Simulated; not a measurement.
# CHGaP (doublet): wave-function methods side by side, cc-pVDZ

How much of the correlation energy of CHGaP (doublet) does each wave-function method recover here?

Program: an electronic-structure code, Gaussian basis. Level of theory: cc-pVDZ, core rule «outside noble gas», up to 20 orbitals frozen. These are calculated values, not measurements.

To be run: UHF; CCSD(T) on ROHF; CCSD(T) on UHF; BCCD(T) on ROHF; CISD as a restricted active space (open shells left free, so some higher excitations enter); CCSDT(Q) on ROHF; CCSDT(Q) on UHF; CASSCF and MRCISD+Q, 9 electrons in 9 orbitals; CASSCF and NEVPT2, 9 electrons in 9 orbitals.

31 further runs of the same task are left out: 19 that didn't finish, 12 set aside as unsound or not needed. Runs told in other sessions of the task aren't counted.

**1. The geometry**

The geometry is a PBE0/def2-TZVP stationary point (not a proven minimum). No spin-orbit coupling is included. The filled d shell of Ga may be among the frozen orbitals whatever the setting's name suggests.

4 atoms, charge 0, spin multiplicity 2.

Atoms are counted from 1 here; the program's logs count them from 0.

Bond lengths: C1–Ga2 1.846 Å, C1–H4 1.081 Å, Ga2–P3 2.128 Å. Angles: Ga2–C1–H4 164.0°, C1–Ga2–P3 177.9°.

In the tables R marks a restricted open-shell determinant and U an unrestricted one; 'frontier' is the active space of 9 electrons in 9 orbitals; energies count from the table's Hartree-Fock row.

**2. UHF**

File in.yaml:

```yaml
crystal:
  periodic: [false, false, false]
  atoms:
    - {symbol: C, position_ang: [0.000005, -0.095166, 1.192383]}
    - {symbol: Ga, position_ang: [-0.000032, -0.032570, -0.652744]}
    - {symbol: P, position_ang: [-0.000006, -0.039110, -2.780979]}
    - {symbol: H, position_ang: [0.000033, 0.166847, 2.241340]}
basis:
  gaussian: {orbitals: cc-pVDZ}
magnetization: {spin_polarized: true, initial_magnetization: 1}
hamiltonian: {xc: hf}
output: {orbitals: {seedname: orbitals}}
```

The run is started by

```
dft run in.yaml --threads 1 --pin off --events-out ev --progress --plain --max-ram 2393MiB
```

Log (excerpt; [...] marks lines left out):

```text
Functional definition: HF
  name "HF"
  cite "Fock, Z. Phys. 61, 126 (1930) doi:10.1007/BF01340294"
  parent pbe
[...]
693 factors; integrals over basis functions are off by at most 6.7e-4 eV
[...]
mean field -62648.35873480 eV, -2302.2847189211 hartree, gradient 7.7e-6 eV, S^2 1.773679; 11 other end points of the search recorded, 0 dependent functions left out
reference -62648.35873480 eV, -2302.2847189211 hartree; 27, 26 occupied and 37, 38 virtual orbitals, 693 factors
Total energy: -62648.35873480 eV, -2302.2847189211 hartree
```

It took 25 s on 1 thread of Arm Neoverse V1, shared host.

From the report: ⟨S²⟩ of the determinant 1.774 (pure doublet: 0.75). The determinant of HF (⟨S²⟩ 1.77) is far from a pure spin state, so its energy mixes those of several spin states; that is harmless only where they are near-degenerate.

**3. CCSD(T) on ROHF**

in.yaml, as its differences from that of step 2:

```diff
@@ -9,4 +9,3 @@
   gaussian: {orbitals: cc-pVDZ}
-magnetization: {spin_polarized: true, initial_magnetization: 1}
-hamiltonian: {xc: hf}
-output: {orbitals: {seedname: orbitals}}
+magnetization: {spin_polarized: false, initial_magnetization: 1}
+correlation: {method: ccsd_t, electrons: outside_noble_gas}
```

Launched as before.

Log (excerpt; [...] marks lines left out):

```text
Functional definition: HF
  name "HF"
  cite "Fock, Z. Phys. 61, 126 (1930) doi:10.1007/BF01340294"
  parent pbe
[...]
693 factors; integrals over basis functions are off by at most 6.7e-4 eV
[...]
mean field -62646.38160732 eV, -2302.2120608266 hartree, gradient 6.9e-6 eV, S^2 0.750000; 22 other end points of the search recorded, 0 dependent functions left out
[...]
determinant -62646.38160732 eV, -2302.2120608266 hartree, with singles and doubles -62654.57057286 eV, -2302.5129997593 hartree
determinant -62646.25238362 eV, -2302.2073119431 hartree, with singles and doubles -62654.47315472 eV, -2302.5094197088 hartree
determinant -62645.97349300 eV, -2302.1970629018 hartree, with singles and doubles -62653.71694295 eV, -2302.4816294389 hartree
determinant -62645.94691736 eV, -2302.1960862649 hartree, with singles and doubles -62654.94237099 eV, -2302.5266630885 hartree
[...]
determinant -62645.94691736 eV, -2302.1960862649 hartree, with singles and doubles -62655.31552400 eV, -2302.5403762087 hartree
determinant -62645.92070490 eV, -2302.1951229749 hartree, with singles and doubles -62655.30648530 eV, -2302.5400440425 hartree
determinant -62644.92147899 eV, -2302.1584020999 hartree, with singles and doubles -62654.71548176 eV, -2302.5183250632 hartree
unrestricted determinant -62648.35873480 eV, -2302.2847189211 hartree, S^2 1.7737
20 core orbitals not correlated: weight in the atoms' cores, before any rotation towards them, 0.989 or more for the frozen orbitals, at most 0.006 for the correlated occupied ones
reference -62645.94691736 eV, -2302.1960862649 hartree; 7, 6 occupied and 37, 38 virtual orbitals, 693 factors
second order -7.62940996 eV of doubles, -0.06901384 eV of singles
cycle   1  -9.36860391 eV  change    2.7e-6 eV  update   6.8e-6
perturbative correction -0.52929330 eV, -0.0194511700 hartree
WARN: these amplitudes may be one of several solutions (largest doubles amplitude 0.17, level shift 0.85 eV)
Total energy: -62655.84481456 eV, -2302.5598272782 hartree
```

Wall time 91 s (1 thread of Arm Neoverse V1, shared host).

From the report: correlation -9.8979 eV; T1 0.184; largest double amplitude 0.17. The report flags that the cluster equations may have other roots.

**4. CCSD(T) on UHF**

in.yaml, as its differences from that of step 3:

```diff
@@ -9,3 +9,3 @@
   gaussian: {orbitals: cc-pVDZ}
-magnetization: {spin_polarized: false, initial_magnetization: 1}
+magnetization: {spin_polarized: true, initial_magnetization: 1}
 correlation: {method: ccsd_t, electrons: outside_noble_gas}
```

The command is unchanged.

Log (excerpt; [...] marks lines left out):

```text
Functional definition: HF
  name "HF"
  cite "Fock, Z. Phys. 61, 126 (1930) doi:10.1007/BF01340294"
  parent pbe
[...]
693 factors; integrals over basis functions are off by at most 6.7e-4 eV
[...]
mean field -62648.35873480 eV, -2302.2847189211 hartree, gradient 6.4e-9 eV, S^2 1.773679; 31 other end points of the search recorded, 0 dependent functions left out
determinant -62648.35873480 eV, -2302.2847189211 hartree, with singles and doubles -62655.53050791 eV, -2302.5482767219 hartree
determinant -62648.35011135 eV, -2302.2844020153 hartree, with singles and doubles -62655.51858613 eV, -2302.5478386046 hartree
determinant -62647.78653144 eV, -2302.2636908356 hartree, with singles and doubles -62655.21089744 eV, -2302.5365312537 hartree
determinant -62647.76894690 eV, -2302.2630446154 hartree, with singles and doubles -62655.19010670 eV, -2302.5357672079 hartree
[...]
determinant -62648.35011135 eV, -2302.2844020153 hartree, with singles and doubles -62655.52868999 eV, -2302.5482099145 hartree
determinant -62647.78653144 eV, -2302.2636908356 hartree, with singles and doubles -62655.25557519 eV, -2302.5381731307 hartree
determinant -62647.76894690 eV, -2302.2630446154 hartree, with singles and doubles -62655.23468490 eV, -2302.5374054268 hartree
determinant -62645.60879370 eV, -2302.1836604497 hartree, with singles and doubles -62654.77999254 eV, -2302.5206957905 hartree
20 core orbitals not correlated: weight in the atoms' cores, before any rotation towards them, 0.986 or more for the frozen orbitals, at most 0.010 for the correlated occupied ones
reference -62648.35873480 eV, -2302.2847189211 hartree; 7, 6 occupied and 37, 38 virtual orbitals, 693 factors
second order -6.06646553 eV of doubles, -0.00000000 eV of singles
cycle   1  -7.18252844 eV  change   -3.3e-6 eV  update   3.7e-6
perturbative correction -0.30809450 eV, -0.0113222639 hartree
Total energy: -62655.84935773 eV, -2302.5599942367 hartree
```

Wall time 1.7 min (1 thread of Arm Neoverse V1, shared host).

From the report: ⟨S²⟩ of the determinant 1.774 (pure doublet: 0.75); correlation -7.4906 eV; T1 0.035; largest double amplitude 0.07. The determinant of CCSD(T) (⟨S²⟩ 1.77) is far from a pure spin state, so its energy mixes those of several spin states; high orders of coupled cluster remove much of that, low ones don't.

**5. BCCD(T) on ROHF**

in.yaml, as its differences from that of step 4:

```diff
@@ -9,3 +9,3 @@
   gaussian: {orbitals: cc-pVDZ}
-magnetization: {spin_polarized: true, initial_magnetization: 1}
-correlation: {method: ccsd_t, electrons: outside_noble_gas}
+magnetization: {spin_polarized: false, initial_magnetization: 1}
+correlation: {method: bccd_t, electrons: outside_noble_gas}
```

Same command.

Log (excerpt; [...] marks lines left out):

```text
Functional definition: HF
  name "HF"
  cite "Fock, Z. Phys. 61, 126 (1930) doi:10.1007/BF01340294"
  parent pbe
[...]
693 factors; integrals over basis functions are off by at most 6.7e-4 eV
[...]
mean field -62646.38160732 eV, -2302.2120608266 hartree, gradient 6.9e-6 eV, S^2 0.750000; 22 other end points of the search recorded, 0 dependent functions left out
[...]
determinant -62646.38160732 eV, -2302.2120608266 hartree, with singles and doubles -62654.57057286 eV, -2302.5129997593 hartree
determinant -62646.25238362 eV, -2302.2073119431 hartree, with singles and doubles -62654.47315472 eV, -2302.5094197088 hartree
determinant -62645.97349300 eV, -2302.1970629018 hartree, with singles and doubles -62653.71694295 eV, -2302.4816294389 hartree
determinant -62645.94691736 eV, -2302.1960862649 hartree, with singles and doubles -62654.94237099 eV, -2302.5266630885 hartree
[...]
determinant -62645.92070490 eV, -2302.1951229749 hartree, with singles and doubles -62655.30648530 eV, -2302.5400440425 hartree
determinant -62644.92147899 eV, -2302.1584020999 hartree, with singles and doubles -62654.71548176 eV, -2302.5183250632 hartree
unrestricted determinant -62648.35873480 eV, -2302.2847189211 hartree, S^2 1.7737
20 core orbitals not correlated: weight in the atoms' cores, before any rotation towards them, 0.989 or more for the frozen orbitals, at most 0.006 for the correlated occupied ones
reference -62645.94691736 eV, -2302.1960862649 hartree; 7, 6 occupied and 37, 38 virtual orbitals, 693 factors
second order -7.62940996 eV of doubles, -0.06901384 eV of singles
cycle   1  -8.88526843 eV  change    4.8e-1 eV  update   2.5e-1
[...]
cycle  23  -9.55007454 eV  change   -6.4e-7 eV  update   1.2e-5
perturbative correction -0.34477742 eV, -0.0126703364 hartree
WARN: these amplitudes may be one of several solutions (largest doubles amplitude 0.08, level shift 0.85 eV)
Total energy: -62655.84176931 eV, -2302.5597153673 hartree
```

Wall time 96 s (1 thread of Arm Neoverse V1, shared host).

From the report: correlation -9.8949 eV; largest double amplitude 0.08. The report flags that the cluster equations may have other roots.

**6. CISD as a restricted active space (open shells left free, so some higher excitations enter)**

in.yaml, as its differences from that of step 5:

```diff
@@ -10,2 +10,2 @@
 magnetization: {spin_polarized: false, initial_magnetization: 1}
-correlation: {method: bccd_t, electrons: outside_noble_gas}
+correlation: {active_space: {ras: {orbitals: [6, 1, 37], electrons: 13, max_holes: 2, max_particles: 2}, fixed_orbitals: true}}
```

The command is unchanged.

Log (excerpt; [...] marks lines left out):

```text
Functional definition: HF
  name "HF"
  cite "Fock, Z. Phys. 61, 126 (1930) doi:10.1007/BF01340294"
  parent pbe
[...]
693 factors; integrals over basis functions are off by at most 6.7e-4 eV
[...]
mean field -62646.38160732 eV, -2302.2120608266 hartree, gradient 2.0e-6 eV, S^2 0.750000; 25 other end points of the search recorded, 0 dependent functions left out
reference -62646.38160732 eV, -2302.2120608266 hartree; 27, 26 occupied and 37, 38 virtual orbitals, 693 factors
state -62653.43026436 eV, -2302.4710941951 hartree
Total energy: -62653.43026436 eV, -2302.4710941951 hartree
```

It took 36 s on 1 thread of Arm Neoverse V1, shared host.

From the report: 128,582 determinants.

(Part 1 of 2 ends here.)
